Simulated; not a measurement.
# MnRh: magnetic order and moments, part 2 of 2

Aim, for MnRh: see how the held total moment moves the results.

DFT PBE, scalar-relativistic, plane waves, PAW.

## (10) Held total moment: 4.38 μB

input.yaml

```yaml
crystal:
  lattice:
    - [3.044, 0.0, 0.0]
    - [0.0, 3.044, 0.0]
    - [0.0, 0.0, 3.044]
  atoms:
    - { symbol: Mn, position: [0.0, 0.0, 0.0] }
    - { symbol: Rh, position: [0.5, 0.5, 0.5] }
basis:
  ecutwfc: 420
kpoints:
  mp_grid: { grid: [14, 14, 14] }
hamiltonian:
  xc: pbe
scf:
  occupations: { method: gaussian, width: 0.1 }
  lower_state_search: "off"
output:
  forces: true
  stress: true
  eigenvalues: true
magnetization:
  spin_polarized: true
  initial_magnetization: 4.38
  spin_locking: { lock_magnetization: hard }
```

Command:

```console
> dft run input.yaml --threads 1 --pin off --max-ram 2560MiB --backend cpu --events-out ev --progress --plain --runs-dir out
```

Standard output, cut to the lines that bear on the results:

```text
Warning: output.stress: scf.convergence.dr2_threshold = 1e-7 eV (the SCF's general default) is looser than the 2e-10 eV advised for a printed stress (1e-10 eV for each atom of the cell: 2). What an SCF threshold leaves in a stress goes as its square root, and in the free energy as the [...]
Warning: RAYON_NUM_THREADS=1 ignored (pool sized by the plan → 1); use --threads N
[...]
Pseudopotentials: kind: paw
Pseudopotential: Mn, paw, valence charge 15, recommended cutoff 420 eV (normal), Mn.paw
Pseudopotential: Rh, paw, valence charge 17, recommended cutoff 420 eV (normal), Rh.paw
Functional definition: PBE
[...]
Crystal: 2 atoms, lattice volume = 28.206 Å³
Basis set: ecut = 420 eV, 515 PW (Γ), exchange–correlation on 48×48×48 points (8 copies of the dense FFT grid, shifted against one another)
Bands: 23, of which v1, the nominal top of the filled ones, is band 16 counted from 1 (15 counted from 0)
Symmetry: 48 space group operations
Space group: Pm-3m (ITA 221), of the structure as read, at distance tolerance 3.0e-5 Å
[...]
SCF converged after 11 iterations
Stability checked in part: among states of this total moment the steps that led to this state did not find it unstable. No probe was made; neither looks for a lower state of another moment (fixed_total_moment; see scf.lower_state_search)
Magnetization: 4.3800 μB (18.1900 up, 13.8100 down)
Absolute magnetization: 4.4066 μB (∫|ρ↑−ρ↓|, with the PAW one-centre terms)
Spin contamination: 0.0924 ħ² per cell (⟨S²⟩ above its minimum at these occupations)
Per-site moments (μB) at R_I (Å): [(3.585226574943957, 1.0874247982619303), (0.6382687543730442, 1.0874247982619303)]
Free energy (F): -10302.002353 eV
[...]
E sigma→0 (E₀):  -10301.998003 eV
Entropy (-TS):   -0.008699 eV (-4.350 meV/atom)
Fermi energy:    18.179624 (↑ 18.461383, ↓ 17.897865) eV
[...]
--- Forces (eV/Å), atoms counted from 1 ---
  atom   1  Mn    -0.00000000    -0.00000000    -0.00000000
  atom   2  Rh     0.00000000    -0.00000000     0.00000000
[...]
--- Stress (GPa, compression-positive) ---
        0.120718      -0.000000       0.000000
       -0.000000       0.120718       0.000000
        0.000000       0.000000       0.120718
  P = ⅓ Tr σ = 0.1207 GPa (1.207 kbar)
--- Band table (eV; the first three rows and the last of 240) ---
[... band rows left out ...]
[...]
```

It took 8.2 s on 1 thread of Arm Neoverse V2, shared host; peak memory 0.39 GiB.

Result: -5150.9990 eV/atom at zero smearing, pressure 0.12 GPa and no gap on the mesh. Site moments in spheres: Mn +3.59, Rh +0.64 μB; cell moment 4.38 μB.

## (11) Held total moment set to 5 μB

input.yaml: that of step 10 with these lines changed.

```diff
@@ -23,3 +23,3 @@
   spin_polarized: true
-  initial_magnetization: 4.38
+  initial_magnetization: 5.0
   spin_locking: { lock_magnetization: hard }
```

Command:

```console
> dft run input.yaml --threads 1 --pin off --max-ram 2560MiB --backend cpu --events-out ev --progress --plain --runs-dir out
```

Standard output, cut to the lines that bear on the results:

```text
Warning: output.stress: scf.convergence.dr2_threshold = 1e-7 eV (the SCF's general default) is looser than the 2e-10 eV advised for a printed stress (1e-10 eV for each atom of the cell: 2). What an SCF threshold leaves in a stress goes as its square root, and in the free energy as the [...]
Warning: RAYON_NUM_THREADS=1 ignored (pool sized by the plan → 1); use --threads N
[...]
[... 4 set-up lines as earlier in the session ...]
[...]
Crystal: 2 atoms, lattice volume = 28.206 Å³
Basis set: ecut = 420 eV, 515 PW (Γ), exchange–correlation on 48×48×48 points (8 copies of the dense FFT grid, shifted against one another)
Bands: 23, of which v1, the nominal top of the filled ones, is band 16 counted from 1 (15 counted from 0)
[... 2 set-up lines as earlier in the session ...]
[...]
SCF converged after 11 iterations
Stability checked in part: among states of this total moment the steps that led to this state did not find it unstable. No probe was made; neither looks for a lower state of another moment (fixed_total_moment; see scf.lower_state_search)
Magnetization: 5.0000 μB (18.5000 up, 13.5000 down)
Absolute magnetization: 5.0007 μB (∫|ρ↑−ρ↓|, with the PAW one-centre terms)
Spin contamination: 0.0388 ħ² per cell (⟨S²⟩ above its minimum at these occupations)
Per-site moments (μB) at R_I (Å): [(3.8368941503295697, 1.0874247982619303), (0.8863153717370343, 1.0874247982619303)]
Free energy (F): -10301.732652 eV
[...]
E sigma→0 (E₀):  -10301.728515 eV
Entropy (-TS):   -0.008275 eV (-4.137 meV/atom)
Fermi energy:    18.191146 (↑ 18.757831, ↓ 17.624461) eV
[...]
--- Forces (eV/Å), atoms counted from 1 ---
  atom   1  Mn    -0.00000000    -0.00000000    -0.00000000
  atom   2  Rh     0.00000000    -0.00000000    -0.00000000
[...]
--- Stress (GPa, compression-positive) ---
        6.543452       0.000000       0.000000
        0.000000       6.543452       0.000000
        0.000000       0.000000       6.543452
  P = ⅓ Tr σ = 6.5435 GPa (65.435 kbar)
--- Band table (eV; the first three rows and the last of 240) ---
[... band rows left out ...]
[...]
```

It took 7.8 s on 1 thread of Arm Neoverse V2, shared host; peak memory 0.39 GiB.

This run gives -5150.8643 eV/atom at zero smearing, pressure 6.54 GPa and no gap on the mesh. Site moments in spheres: Mn +3.84, Rh +0.89 μB; cell moment 5.00 μB.

## (12) The sweep of the held total moment side by side

The total moment of the cell is held at each value, at fixed atoms.

```
held moment (μB/cell)  energy above the lowest (meV/atom)  pressure (GPa)
                 0.00                                 622           -19.4
                 0.62                                 575           -15.2
                 1.25                                 487           -13.4
                 1.88                                 375           -10.7
                 2.50                                 252            -8.0
                 3.12                                 136            -6.0
                 3.75                                15.8            -4.2
                 4.38                                0.00             0.1
                 5.00                                 135             6.5
```

## (13) Results

The summary covers parts 1 to 2.

```
                    quantity         value
held moment of lowest energy  4.38 μB/cell
```

In words: The energy is lowest at 4.38 μB per cell on this grid, 622 meV/atom under the state without net moment. The pressure climbs by 25.9 GPa from the first to the last point: a larger moment wants a larger cell.
